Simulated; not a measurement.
# Si2Bi2S: from a guess to a relaxed structure, part 2 of 4

Where does this trial cell of Si2Bi2S go when cell and atoms are let free, and does the end survive a random kick?

DFT PBE, scalar-relativistic, plane waves, PAW. The steps go on from the part before.

## 4. Relaxation on the finer mesh

The end of the coarse run is made exact in the group found at a tolerance of 0.06 Å and reduced to its primitive cell.

File input.yaml:

```yaml
crystal:
  lattice:
    - [3.7853939392, 0.0, 0.0]
    - [-1.8926969696, 3.2782473147, 0.0]
    - [0.0, 0.0, 9.5013998253]
  atoms:
    - { symbol: Si, position: [0.6666666667, 0.3333333333, 0.4441087923] }
    - { symbol: Si, position: [0.3333333333, 0.6666666667, 0.5558912077] }
    - { symbol: Bi, position: [0.6666666667, 0.3333333333, 0.7881735169] }
    - { symbol: Bi, position: [0.3333333333, 0.6666666667, 0.2118264831] }
    - { symbol: S, position: [0.0, 0.0, 0.0] }
basis:
  ecutwfc: 420
kpoints:
  mp_grid: { grid: [12, 12, 4] }
hamiltonian:
  xc: pbe
scf:
  occupations: { method: gaussian, width: 0.1 }
output:
  forces: true
  stress: true
  eigenvalues: true
relax:
  adjacent_minimum: "off"
  f_tol: 0.01
  max_steps: 80
  cell: { stress_tol: 0.05 }
```

Run with:

```
$ dft run input.yaml --threads 1 --pin off --max-ram 2560MiB --backend cpu --events-out ev --progress --plain --runs-dir out
```

The log of the run:

```text
Warning: RAYON_NUM_THREADS=1 ignored (pool sized by the plan → 1); use --threads N
[... 10 set-up lines as earlier in the session ...]
Crystal: 5 atoms, lattice volume = 117.907 Å³
Basis set: ecut = 420 eV, 2299 PW (Γ), exchange–correlation on 54×54×128 points (8 copies of the dense FFT grid, shifted against one another)
Bands: 27, of which v1, the nominal top of the filled ones, is band 22 counted from 1 (21 counted from 0)
[... 1 set-up line as earlier in the session ...]
Space group: P-3m1 (ITA 164), of the structure as read, at distance tolerance 4.9e-5 Å
k-points: 69 of 576
[... 10 set-up lines as earlier in the session ...]
SCF iter   1: F=—  HF=-26965.927735 eV  |F-HF|=—  |Δ(HF+E_count)|=         —  Δρ=1.96e-3  dr2=1.87e-2  ethr=1.77e-3  ⟨swp⟩=6.1  Hψ=8501  notcnv=0
preconditioner: auto → Kerker (q_TF=auto, 2.315 Å⁻¹)  [metal: Δε(μ)=0.010 eV  Ē_g=7.706 eV  σ=0.100 eV  W_gap=0.05  n_scr=24 (ndim 8)  ℏωp=16.8 eV  f_vac=0.000  D(μ)=2.02/eV (n_scr^D=4)]
SCF iter   2: F=—  HF=-26965.924916 eV  |F-HF|=—  |Δ(HF+E_count)|=   2.82e-3  Δρ=1.18e-3  dr2=7.54e-3  ethr=4.24e-5  ⟨swp⟩=1.2  Hψ=2445  notcnv=0
SCF iter   3: F=—  HF=-26965.924383 eV  |F-HF|=—  |Δ(HF+E_count)|=   5.33e-4  Δρ=4.12e-4  dr2=9.00e-4  ethr=1.71e-5  ⟨swp⟩=2.3  Hψ=2444  notcnv=0
SCF iter   4: F=—  HF=-26965.924267 eV  |F-HF|=—  |Δ(HF+E_count)|=   1.16e-4  Δρ=2.01e-4  dr2=1.64e-4  ethr=2.04e-6  ⟨swp⟩=2.1  Hψ=2167  notcnv=0
SCF iter   5: F=—  HF=-26965.924251 eV  |F-HF|=—  |Δ(HF+E_count)|=   1.62e-5  Δρ=6.39e-5  dr2=1.25e-5  ethr=3.73e-7  ⟨swp⟩=2.3  Hψ=2245  notcnv=0
SCF iter   6: F=—  HF=-26965.924228 eV  |F-HF|=—  |Δ(HF+E_count)|=   2.35e-5  Δρ=1.94e-5  dr2=1.51e-6  ethr=2.84e-8  ⟨swp⟩=2.6  Hψ=2600  notcnv=0
SCF iter   7: F=—  HF=-26965.924228 eV  |F-HF|=—  |Δ(HF+E_count)|=   1.29e-7  Δρ=7.87e-6  dr2=1.24e-7  ethr=3.42e-9  ⟨swp⟩=2.1  Hψ=2272  notcnv=0
SCF iter   8: F=-26965.924228 eV  HF=-26965.924228 eV  |F-HF|=7.97e-9  |Δ(HF+E_count)|=   1.77e-8  Δρ=2.50e-6  dr2=1.87e-8  ethr=2.27e-10  ⟨swp⟩=7.1  Hψ=8155  notcnv=0
SCF 1 converged in 8 iterations: F = -26965.924228 eV  dr2 = 1.87e-8
relax step   1: F+E_penalty+E_count = -26965.92422791 eV  Δ(F+E_penalty+E_count) = +0.000e0 eV  max|allowed force component| = 1.795e-1 eV/Å  Δτ_max = 0.0000 Å  P = +0.005 GPa  Ω = 117.907 Å³  (8 SCF iters, dr2 threshold 1.00e-7 eV, accepted)
Crystal: 5 atoms, lattice volume = 117.846 Å³
Basis set: ecut = 420 eV, 2289 PW (Γ), exchange–correlation on 54×54×128 points (8 copies of the dense FFT grid, shifted against one another)
[... 2 set-up lines as earlier in the session ...]
iter 1 solved again at ethr=3.71e-5 eV; its pass at ethr=3.10e-3 eV (dr2=1.63e-2 eV) is discarded
SCF iter   1: F=—  HF=-26965.931068 eV  |F-HF|=—  |Δ(HF+E_count)|=         —  Δρ=1.35e-3  dr2=1.62e-2  ethr=3.71e-5  ⟨swp⟩=1.1  Hψ=10356  notcnv=0
preconditioner: auto → Kerker (q_TF=auto, 2.315 Å⁻¹)  [metal: Δε(μ)=0.014 eV  Ē_g=7.709 eV  σ=0.100 eV  W_gap=0.08  n_scr=24 (ndim 8)  ℏωp=16.8 eV  f_vac=0.000  D(μ)=1.87/eV (n_scr^D=4)]
SCF iter   2: F=—  HF=-26965.929873 eV  |F-HF|=—  |Δ(HF+E_count)|=   1.20e-3  Δρ=8.29e-4  dr2=7.46e-3  ethr=3.68e-5  ⟨swp⟩=1.0  Hψ=1863  notcnv=0
SCF iter   3: F=—  HF=-26965.928852 eV  |F-HF|=—  |Δ(HF+E_count)|=   1.02e-3  Δρ=2.44e-4  dr2=8.56e-4  ethr=1.69e-5  ⟨swp⟩=1.9  Hψ=1973  notcnv=0
SCF iter   4: F=—  HF=-26965.928742 eV  |F-HF|=—  |Δ(HF+E_count)|=   1.10e-4  Δρ=1.34e-4  dr2=5.22e-5  ethr=1.94e-6  ⟨swp⟩=2.0  Hψ=2040  notcnv=0
SCF iter   5: F=—  HF=-26965.928716 eV  |F-HF|=—  |Δ(HF+E_count)|=   2.66e-5  Δρ=2.97e-5  dr2=1.96e-6  ethr=1.19e-7  ⟨swp⟩=2.0  Hψ=2619  notcnv=0
SCF iter   6: F=-26965.928716 eV  HF=-26965.928716 eV  |F-HF|=5.95e-8  |Δ(HF+E_count)|=   6.19e-7  Δρ=9.15e-6  dr2=1.37e-7  ethr=1.14e-9  ⟨swp⟩=7.1  Hψ=9304  notcnv=0
SCF 2 converged in 6 iterations: F = -26965.928716 eV  dr2 = 1.37e-7
relax step   2: F+E_penalty+E_count = -26965.92871628 eV  Δ(F+E_penalty+E_count) = -4.488e-3 eV  max|allowed force component| = 1.893e-1 eV/Å  Δτ_max = 0.0407 Å  P = +0.085 GPa  Ω = 117.846 Å³  energy of the carried Pulay correction = +1.071e-5 eV  (6 SCF iters, dr2 threshold 5.00e-7 eV, accepted)
Crystal: 5 atoms, lattice volume = 117.682 Å³
Basis set: ecut = 420 eV, 2313 PW (Γ), exchange–correlation on 54×54×128 points (8 copies of the dense FFT grid, shifted against one another)
iter 1 solved again at ethr=4.21e-6 eV; its pass at ethr=3.10e-3 eV (dr2=1.85e-3 eV) is discarded
SCF iter   1: F=—  HF=-26965.934189 eV  |F-HF|=—  |Δ(HF+E_count)|=         —  Δρ=6.47e-4  dr2=1.92e-3  ethr=4.21e-6  ⟨swp⟩=2.3  Hψ=10126  notcnv=0
preconditioner: auto → Kerker (q_TF=auto, 2.316 Å⁻¹)  [metal: Δε(μ)=0.014 eV  Ē_g=7.716 eV  σ=0.100 eV  W_gap=0.08  n_scr=24 (ndim 8)  ℏωp=16.8 eV  f_vac=0.000  D(μ)=1.86/eV (n_scr^D=4)]
SCF iter   2: F=—  HF=-26965.934010 eV  |F-HF|=—  |Δ(HF+E_count)|=   1.80e-4  Δρ=3.97e-4  dr2=8.94e-4  ethr=4.21e-6  ⟨swp⟩=1.0  Hψ=1863  notcnv=0
SCF iter   3: F=—  HF=-26965.933880 eV  |F-HF|=—  |Δ(HF+E_count)|=   1.29e-4  Δρ=1.17e-4  dr2=1.84e-4  ethr=2.03e-6  ⟨swp⟩=1.1  Hψ=1873  notcnv=0
SCF iter   4: F=—  HF=-26965.933811 eV  |F-HF|=—  |Δ(HF+E_count)|=   6.89e-5  Δρ=6.38e-5  dr2=1.48e-5  ethr=4.18e-7  ⟨swp⟩=1.9  Hψ=1988  notcnv=0
SCF iter   5: F=-26965.933811 eV  HF=-26965.933811 eV  |F-HF|=1.36e-7  |Δ(HF+E_count)|=   5.44e-7  Δρ=1.47e-5  dr2=4.87e-7  ethr=1.14e-9  ⟨swp⟩=5.4  Hψ=9815  notcnv=0
SCF 3 converged in 5 iterations: F = -26965.933811 eV  dr2 = 4.87e-7
relax step   3: F+E_penalty+E_count = -26965.93381059 eV  Δ(F+E_penalty+E_count) = -5.094e-3 eV  max|allowed force component| = 6.946e-2 eV/Å  Δτ_max = 0.0158 Å  P = +0.194 GPa  Ω = 117.682 Å³  energy of the carried Pulay correction = +3.926e-5 eV  (5 SCF iters, dr2 threshold 5.00e-7 eV, accepted)
Crystal: 5 atoms, lattice volume = 118.133 Å³
iter 1 solved again at ethr=1.99e-6 eV; its pass at ethr=3.10e-3 eV (dr2=8.74e-4 eV) is discarded
SCF iter   1: F=—  HF=-26965.934831 eV  |F-HF|=—  |Δ(HF+E_count)|=         —  Δρ=2.73e-4  dr2=8.65e-4  ethr=1.99e-6  ⟨swp⟩=3.0  Hψ=10169  notcnv=0
preconditioner: auto → Kerker (q_TF=auto, 2.314 Å⁻¹)  [metal: Δε(μ)=0.008 eV  Ē_g=7.696 eV  σ=0.100 eV  W_gap=0.05  n_scr=24 (ndim 8)  ℏωp=16.7 eV  f_vac=0.000  D(μ)=1.87/eV (n_scr^D=4)]
SCF iter   2: F=—  HF=-26965.934779 eV  |F-HF|=—  |Δ(HF+E_count)|=   5.16e-5  Δρ=1.75e-4  dr2=3.96e-4  ethr=1.96e-6  ⟨swp⟩=1.0  Hψ=1863  notcnv=0
SCF iter   3: F=—  HF=-26965.934732 eV  |F-HF|=—  |Δ(HF+E_count)|=   4.72e-5  Δρ=5.13e-5  dr2=3.35e-5  ethr=9.01e-7  ⟨swp⟩=1.9  Hψ=1971  notcnv=0
SCF iter   4: F=—  HF=-26965.934676 eV  |F-HF|=—  |Δ(HF+E_count)|=   5.58e-5  Δρ=3.02e-5  dr2=2.14e-6  ethr=7.60e-8  ⟨swp⟩=1.9  Hψ=1989  notcnv=0
SCF iter   5: F=-26965.934676 eV  HF=-26965.934676 eV  |F-HF|=8.62e-8  |Δ(HF+E_count)|=   7.07e-9  Δρ=9.48e-6  dr2=2.14e-7  ethr=6.85e-10  ⟨swp⟩=7.4  Hψ=9531  notcnv=0
SCF 4 converged in 5 iterations: F = -26965.934676 eV  dr2 = 2.14e-7
relax step   4: F+E_penalty+E_count = -26965.93467607 eV  Δ(F+E_penalty+E_count) = -8.655e-4 eV  max|allowed force component| = 1.310e-2 eV/Å  Δτ_max = 0.0078 Å  P = +0.021 GPa  Ω = 118.133 Å³  energy of the carried Pulay correction = -3.927e-5 eV  (5 SCF iters, dr2 threshold 3.02e-7 eV, accepted)
Crystal: 5 atoms, lattice volume = 118.197 Å³
iter 1 solved again at ethr=7.96e-8 eV; its pass at ethr=3.10e-3 eV (dr2=3.50e-5 eV) is discarded
SCF iter   1: F=—  HF=-26965.934850 eV  |F-HF|=—  |Δ(HF+E_count)|=         —  Δρ=1.43e-4  dr2=3.44e-5  ethr=7.96e-8  ⟨swp⟩=3.4  Hψ=11058  notcnv=0
preconditioner: auto → Kerker (q_TF=auto, 2.314 Å⁻¹)  [metal: Δε(μ)=0.008 eV  Ē_g=7.693 eV  σ=0.100 eV  W_gap=0.05  n_scr=24 (ndim 8)  ℏωp=16.7 eV  f_vac=0.000  D(μ)=1.87/eV (n_scr^D=4)]
SCF iter   2: F=—  HF=-26965.934789 eV  |F-HF|=—  |Δ(HF+E_count)|=   6.08e-5  Δρ=8.62e-5  dr2=1.31e-5  ethr=7.83e-8  ⟨swp⟩=1.0  Hψ=1867  notcnv=0
SCF iter   3: F=—  HF=-26965.934782 eV  |F-HF|=—  |Δ(HF+E_count)|=   7.16e-6  Δρ=9.78e-6  dr2=1.81e-7  ethr=2.98e-8  ⟨swp⟩=2.0  Hψ=2457  notcnv=0
SCF iter   4: F=—  HF=-26965.934782 eV  |F-HF|=—  |Δ(HF+E_count)|=   1.14e-9  Δρ=3.80e-6  dr2=4.82e-8  ethr=5.50e-11  ⟨swp⟩=6.6  Hψ=9057  notcnv=0
SCF iter   5: F=-26965.934782 eV  HF=-26965.934782 eV  |F-HF|=3.88e-9  |Δ(HF+E_count)|=  9.50e-10  Δρ=1.17e-6  dr2=7.00e-9  ethr=5.50e-11  ⟨swp⟩=4.4  Hψ=5998  notcnv=0
SCF 5 converged in 5 iterations: F = -26965.934782 eV  dr2 = 7.00e-9
relax step   5: F+E_penalty+E_count = -26965.93478218 eV  Δ(F+E_penalty+E_count) = -1.061e-4 eV  max|allowed force component| = 3.270e-3 eV/Å  Δτ_max = 0.0030 Å  P = +0.012 GPa  Ω = 118.197 Å³  energy of the carried Pulay correction = -5.032e-5 eV  (5 SCF iters, dr2 threshold 2.42e-8 eV, accepted)
Basis set: ecut = 420 eV, 2313 PW (Γ), exchange–correlation on 54×54×144 points (8 copies of the dense FFT grid, shifted against one another)
Initial wavefunctions: pseudopotential atomic-orbital guess (no wavefunctions were taken with the density)
iter 1 solved again at ethr=2.35e-7 eV; its pass at ethr=3.10e-3 eV (dr2=1.03e-4 eV) is discarded
SCF iter   1: F=—  HF=-26965.934792 eV  |F-HF|=—  |Δ(HF+E_count)|=         —  Δρ=7.75e-5  dr2=1.74e-7  ethr=2.35e-7  ⟨swp⟩=3.4  Hψ=14257  notcnv=0
preconditioner: auto → Kerker (q_TF=auto, 2.314 Å⁻¹)  [metal: Δε(μ)=0.008 eV  Ē_g=7.692 eV  σ=0.100 eV  W_gap=0.05  n_scr=24 (ndim 8)  ℏωp=16.7 eV  f_vac=0.000  D(μ)=1.87/eV (n_scr^D=4)]
SCF iter   2: F=—  HF=-26965.934831 eV  |F-HF|=—  |Δ(HF+E_count)|=   3.91e-5  Δρ=3.93e-5  dr2=4.81e-8  ethr=3.95e-10  ⟨swp⟩=2.3  Hψ=3273  notcnv=0
SCF iter   3: F=—  HF=-26965.934847 eV  |F-HF|=—  |Δ(HF+E_count)|=   1.63e-5  Δρ=5.27e-7  dr2=1.37e-9  ethr=1.09e-10  ⟨swp⟩=1.4  Hψ=2224  notcnv=0
SCF iter   4: F=—  HF=-26965.934847 eV  |F-HF|=—  |Δ(HF+E_count)|=  2.73e-10  Δρ=2.92e-7  dr2=5.60e-10  ethr=3.12e-12  ⟨swp⟩=1.4  Hψ=2117  notcnv=0
SCF iter   5: F=-26965.934847 eV  HF=-26965.934847 eV  |F-HF|=1.46e-11  |Δ(HF+E_count)|=  1.60e-10  Δρ=1.23e-7  dr2=1.72e-11  ethr=1.00e-12  ⟨swp⟩=3.9  Hψ=8007  notcnv=0
SCF 6 converged in 5 iterations: F = -26965.934847 eV  dr2 = 1.72e-11
relax step   6: F+E_penalty+E_count = -26965.93484737 eV  Δ(F+E_penalty+E_count) = -6.519e-5 eV  max|allowed force component| = 3.262e-3 eV/Å  Δτ_max = 0.0000 Å  P = +0.012 GPa  Ω = 118.197 Å³  stress off target by 1.33e-2 GPa  SCF on the basis re-selected at this cell (its energy is not comparable with the rows above)  (5 SCF iters)
basis re-selected at this cell: Δ(F+E_penalty+E_count) = -6.519e-5 eV, ΔP = +0.000 GPa vs the last step (what re-selecting the basis moved, of the pressure what is left beyond the Pulay correction that the steps carried, after the strain that the cell walked since its last selection, with what the two solves' SCF thresholds leave and, on support functions, any second-order correction that the steps lacked; it is no measure of the basis error at this ecutwfc). The dense FFT grid was sized anew with the basis: this SCF ran on 27×27×72 points, the steps before it on 27×27×64, so part of this shift can come from that change (see relax.cell in the input reference). This SCF's stress stands 1.33e-2 GPa from its target on what of the cell is left free (relax.cell.stress_tol is 5.00e-2 GPa) and its largest allowed force component is 3.26e-3 eV/Å (relax.f_tol is 1.00e-2 eV/Å): within both
SCF converged after 5 iterations
Free energy (F): -26965.934847 eV
Harris-Foulkes:  -26965.934847 eV  (|F-HF|=1.46e-11)
Internal energy: -26965.925520 eV  (E = F + TS)
E sigma→0 (E₀):  -26965.930184 eV
Entropy (-TS):   -0.009327 eV (-1.865 meV/atom)
Fermi energy:    9.837031 eV
--- Per-component energies (eV) ---
  E_band       = -178.373390
  E_kinetic    = 787.346910
  E_local      = -3452.378065  (includes V_loc(G=0)·N_el)
  E_nonlocal   = 1202.513651
  E_hartree    = 1167.242001
  E_xc         = -509.958182
  E_vxc        = -469.066679  (∫ρ·V_xc dr)
  E_paw        = -22951.022521  (= ΣΔE_a)
  E_vpaw       = -581.272289  (= ΣTr[D̂ρ^β])
  E_aug_tail   = -0.000846  (compensation charges beyond the density's cutoff)
  E_ewald      = -3209.668467
  E_smearing   = -0.009327  (= −TS)
  E_closure    = -0.000000  (closes the sum)
  Σ components = -26965.934847   (vs F -26965.934847, Δ=0.00e0)
--- Forces (eV/Å), atoms counted from 1 ---
  atom   1  Si    -0.00000000    -0.00000000    -0.00262380
  atom   2  Si     0.00000000     0.00000000     0.00262380
  atom   3  Bi     0.00000000    -0.00000000     0.00326226
  atom   4  Bi    -0.00000000     0.00000000    -0.00326226
  atom   5  S      0.00000000    -0.00000000     0.00000000
  max |Σ_I F_I| component: 3.93e-17 eV/Å
--- Stress (GPa, compression-positive) ---
        0.010701       0.000000       0.000000
        0.000000       0.010701      -0.000000
        0.000000      -0.000000       0.013300
  P = ⅓ Tr σ = 0.0116 GPa (0.116 kbar)
--- Band table (eV; the first three rows and the last of 69) ---
  k-point 0: bands = ["-13.5753", "-13.5701", "-13.5461", "-13.5461", "-13.5453", "-13.5453", "-13.5227", "-13.5227", "-13.5211", "-13.5211", "-4.7906", "-2.6727", "-2.2924", "0.4428", "4.0215", "7.8458", "7.8458", "8.3864", "9.0458", "9.0458", "9.0815", "11.5440", "12.2021", "12.2021", "12.4743", "12.4743", "12.7168"]
  k-point 1: bands = ["-13.5750", "-13.5704", "-13.5461", "-13.5461", "-13.5453", "-13.5453", "-13.5227", "-13.5227", "-13.5211", "-13.5211", "-4.7708", "-3.0182", "-1.7261", "0.0149", "4.5541", "7.3128", "7.8404", "7.8404", "9.0684", "9.0684", "10.0060", "11.4106", "11.8756", "11.8756", "12.7027", "12.7027", "12.8508"]
  k-point 2: bands = ["-13.5745", "-13.5708", "-13.5461", "-13.5461", "-13.5453", "-13.5453", "-13.5226", "-13.5226", "-13.5211", "-13.5211", "-4.7496", "-3.1972", "-0.9954", "-0.7141", "5.4042", "6.2771", "7.8351", "7.8351", "9.0914", "9.0914", "10.8490", "10.9726", "11.7064", "11.7064", "12.7052", "12.7052", "12.7787"]
  k-point 68: bands = ["-13.5554", "-13.5467", "-13.5467", "-13.5443", "-13.5306", "-13.5306", "-13.5125", "-13.5112", "-13.5100", "-13.5100", "-2.9225", "-0.9319", "-0.9319", "1.8594", "1.8594", "4.4249", "5.4995", "5.4995", "5.7256", "6.2462", "6.2462", "7.5050", "11.0935", "11.1595", "11.1595", "11.8757", "11.8757"]
--- Relaxed structure (5 steps of the walk, 5 accepted, 1 SCFs on fresh bases) ---
  F+E_penalty+E_count = -26965.93484737 eV   max|allowed force component| = 3.262e-3 eV/Å   (the final SCF, on the basis selected at the relaxed cell)
  cell:  # Å, volume = 118.1969 Å³
    - [3.767413332974665, 4.955835129667581e-35, -3.840772225492375e-34]
    - [-1.8837066664873325, 3.2626756529122622, 1.0320873332726973e-32]
    - [2.4878452172424947e-34, 3.234198782415243e-32, 9.61587640854277]
  atoms:
    - { symbol: Si, position: [0.6666666666666665, 0.33333333333333326, 0.4464038757388423] }
    - { symbol: Si, position: [0.33333333333333326, 0.6666666666666665, 0.5535961242611577] }
    - { symbol: Bi, position: [0.6666666666666665, 0.33333333333333326, 0.7911485816510502] }
    - { symbol: Bi, position: [0.33333333333333326, 0.6666666666666665, 0.20885141834895005] }
    - { symbol: S, position: [8.507622802922205e-34, -2.1541215324960503e-35, -6.846583823986829e-20] }
```

Run time: 2.8 min. Hardware: 1 thread of Intel Xeon at 2.50GHz (Skylake/Cascade Lake), shared host; peak memory 0.52 GiB.

Step by step:

```csv
step,E - E(step 1) (eV/cell),largest force component (eV/Å),pressure (GPa),volume (Å³)
1,0.0000,0.1795,0.01,117.91
2,-0.0045,0.1893,0.09,117.85
3,-0.0096,0.0695,0.19,117.68
4,-0.0104,0.0131,0.02,118.13
5,-0.0106,0.0033,0.01,118.20
6,-0.0106,0.0033,0.01,118.20
```

Step 1 is the start. Step 6 repeats the geometry before it on a plane-wave basis chosen anew for that cell, so its energy need not be comparable with the rows above.

|  | before | after | change |
| --- | --- | --- | --- |
| a (Å) | 3.785 | 3.767 | -0.5 % |
| b (Å) | 3.785 | 3.767 | -0.5 % |
| c (Å) | 9.501 | 9.616 | +1.2 % |
| volume (Å³/atom) | 23.58 | 23.64 | +0.2 % |
| shortest distance (Å) | 2.430 | 2.407 | -0.9 % |
| space group (0.01 Å) | P-3m1 | P-3m1 | same |

The run keeps the 12 symmetry operations of the start, so it could not have lowered the symmetry.

## 5. Changed: mp_grid.grid [8, 8, 3], chi_scale 0.3, preconditioner none

File input.yaml:

```yaml
crystal:
  lattice:
    - [3.767413333, 0.0, 0.0]
    - [-1.8837066665, 3.2626756529, 0.0]
    - [0.0, 0.0, 9.6158764085]
  atoms:
    - { symbol: Si, position: [0.6666666667, 0.3333333333, 0.4464038757] }
    - { symbol: Si, position: [0.3333333333, 0.6666666667, 0.5535961243] }
    - { symbol: Bi, position: [0.6666666667, 0.3333333333, 0.7911485817] }
    - { symbol: Bi, position: [0.3333333333, 0.6666666667, 0.2088514183] }
    - { symbol: S, position: [0.0, 0.0, 0.0] }
basis:
  ecutwfc: 420
kpoints:
  mp_grid: { grid: [8, 8, 3] }
hamiltonian:
  xc: pbe
scf:
  occupations: { method: gaussian, width: 0.1 }
  initial_density: { chi_scale: 0.3 }
  mixing: { preconditioner: none }
output:
  forces: true
  eigenvalues: true
  stress: true
```

Run with:

```
$ dft run input.yaml --threads 1 --pin off --max-ram 2560MiB --backend cpu --events-out ev --progress --plain --runs-dir out
```

The log of the run, cut to the lines that bear on the results:

```text
Warning: RAYON_NUM_THREADS=1 ignored (pool sized by the plan → 1); use --threads N
[...]
[... 5 set-up lines as earlier in the session ...]
[...]
Crystal: 5 atoms, lattice volume = 118.197 Å³
[...]
  atom   2  Si    -0.00000000     0.00000000     0.00720997
  atom   3  Bi     0.00000000    -0.00000000     0.00010049
  atom   4  Bi    -0.00000000     0.00000000    -0.00010049
  atom   5  S     -0.00000000     0.00000000     0.00000000
[...]
--- Stress (GPa, compression-positive) ---
        0.077066       0.000000       0.000000
        0.000000       0.077066      -0.000000
       -0.000000      -0.000000      -0.150889
  P = ⅓ Tr σ = 0.0011 GPa (0.011 kbar)
--- Band table (eV; the first three rows and the last of 25) ---
[... band rows left out ...]
[...]
```

Wall time 24 s (1 thread of Intel Xeon at 2.50GHz (Skylake/Cascade Lake), shared host); peak memory 0.39 GiB.

```tsv
run	ending	energy change	pressure (GPa)	gap (eV)	force (eV/Å)	cycles	time
step 4	converged	0	0.0	0.00	0.00	-	2.8 min
variant	converged	+6.7 meV/atom	0.0	0.00	0.01	14	24 s
```

Changing the k-point mesh, start and mixing moves the energy by +6.7 meV/atom. Mixing only sets the path, so the shift comes from the other change. Sampling errors of the energy have no fixed sign. The other settings changed steer the path, not the converged energy, so the shift is the mesh's. The variant is not converged in its settings.

## 6. Reference for the kick test

File input.yaml:

```yaml
crystal:
  lattice:
    - [3.767413333, 0.0, 0.0]
    - [-1.8837066665, 3.2626756529, 0.0]
    - [0.0, 0.0, 19.2317528171]
  atoms:
    - { symbol: Si, position: [0.6666666667, 0.3333333333, 0.2232019379] }
    - { symbol: Si, position: [0.6666666667, 0.3333333333, 0.7232019379] }
    - { symbol: Si, position: [0.3333333333, 0.6666666667, 0.2767980621] }
    - { symbol: Si, position: [0.3333333333, 0.6666666667, 0.7767980621] }
    - { symbol: Bi, position: [0.6666666667, 0.3333333333, 0.3955742908] }
    - { symbol: Bi, position: [0.6666666667, 0.3333333333, 0.8955742908] }
    - { symbol: Bi, position: [0.3333333333, 0.6666666667, 0.1044257092] }
    - { symbol: Bi, position: [0.3333333333, 0.6666666667, 0.6044257092] }
    - { symbol: S, position: [0.0, 0.0, 0.5] }
    - { symbol: S, position: [0.0, 0.0, 1.0] }
basis:
  ecutwfc: 420
kpoints:
  mp_grid: { grid: [6, 6, 1] }
hamiltonian:
  xc: pbe
scf:
  occupations: { method: gaussian, width: 0.2 }
  lower_state_search: "off"
output:
  forces: true
  stress: true
  eigenvalues: true
```

Run with:

```
$ dft run input.yaml --threads 1 --pin off --max-ram 2560MiB --backend cpu --events-out ev --progress --plain --runs-dir out
```

The log of the run, cut to the lines that bear on the results:

```text
[...]
SCF converged after 8 iterations
Free energy (F): -53931.963652 eV
[...]
E sigma→0 (E₀):  -53931.934733 eV
Entropy (-TS):   -0.057838 eV (-5.784 meV/atom)
Fermi energy:    9.826107 eV
[...]
--- Forces (eV/Å), atoms counted from 1 ---
  atom   1  Si    -0.00000000    -0.00000000    -0.03365809
  atom   2  Si     0.00000000    -0.00000000    -0.03365809
  atom   3  Si    -0.00000000     0.00000000     0.03365809
[...]
  atom   5  Bi     0.00000000    -0.00000000    -0.06943225
  atom   6  Bi     0.00000000    -0.00000000    -0.06943225
  atom   7  Bi    -0.00000000     0.00000000     0.06943225
  atom   8  Bi    -0.00000000     0.00000000     0.06943225
[...]
--- Stress (GPa, compression-positive) ---
        0.480424      -0.000000       0.000000
        0.000000       0.480424      -0.000000
        0.000000      -0.000000      -0.991187
  P = ⅓ Tr σ = -0.0101 GPa (-0.101 kbar)
--- Band table (eV; the first three rows and the last of 7) ---
[...]
```

It took 10 s on 1 thread of Intel Xeon at 2.50GHz (Skylake/Cascade Lake), shared host; peak memory 0.51 GiB.

The cell holds 10 atoms, 2 times the relaxed one.

[end of part 2 of 4]
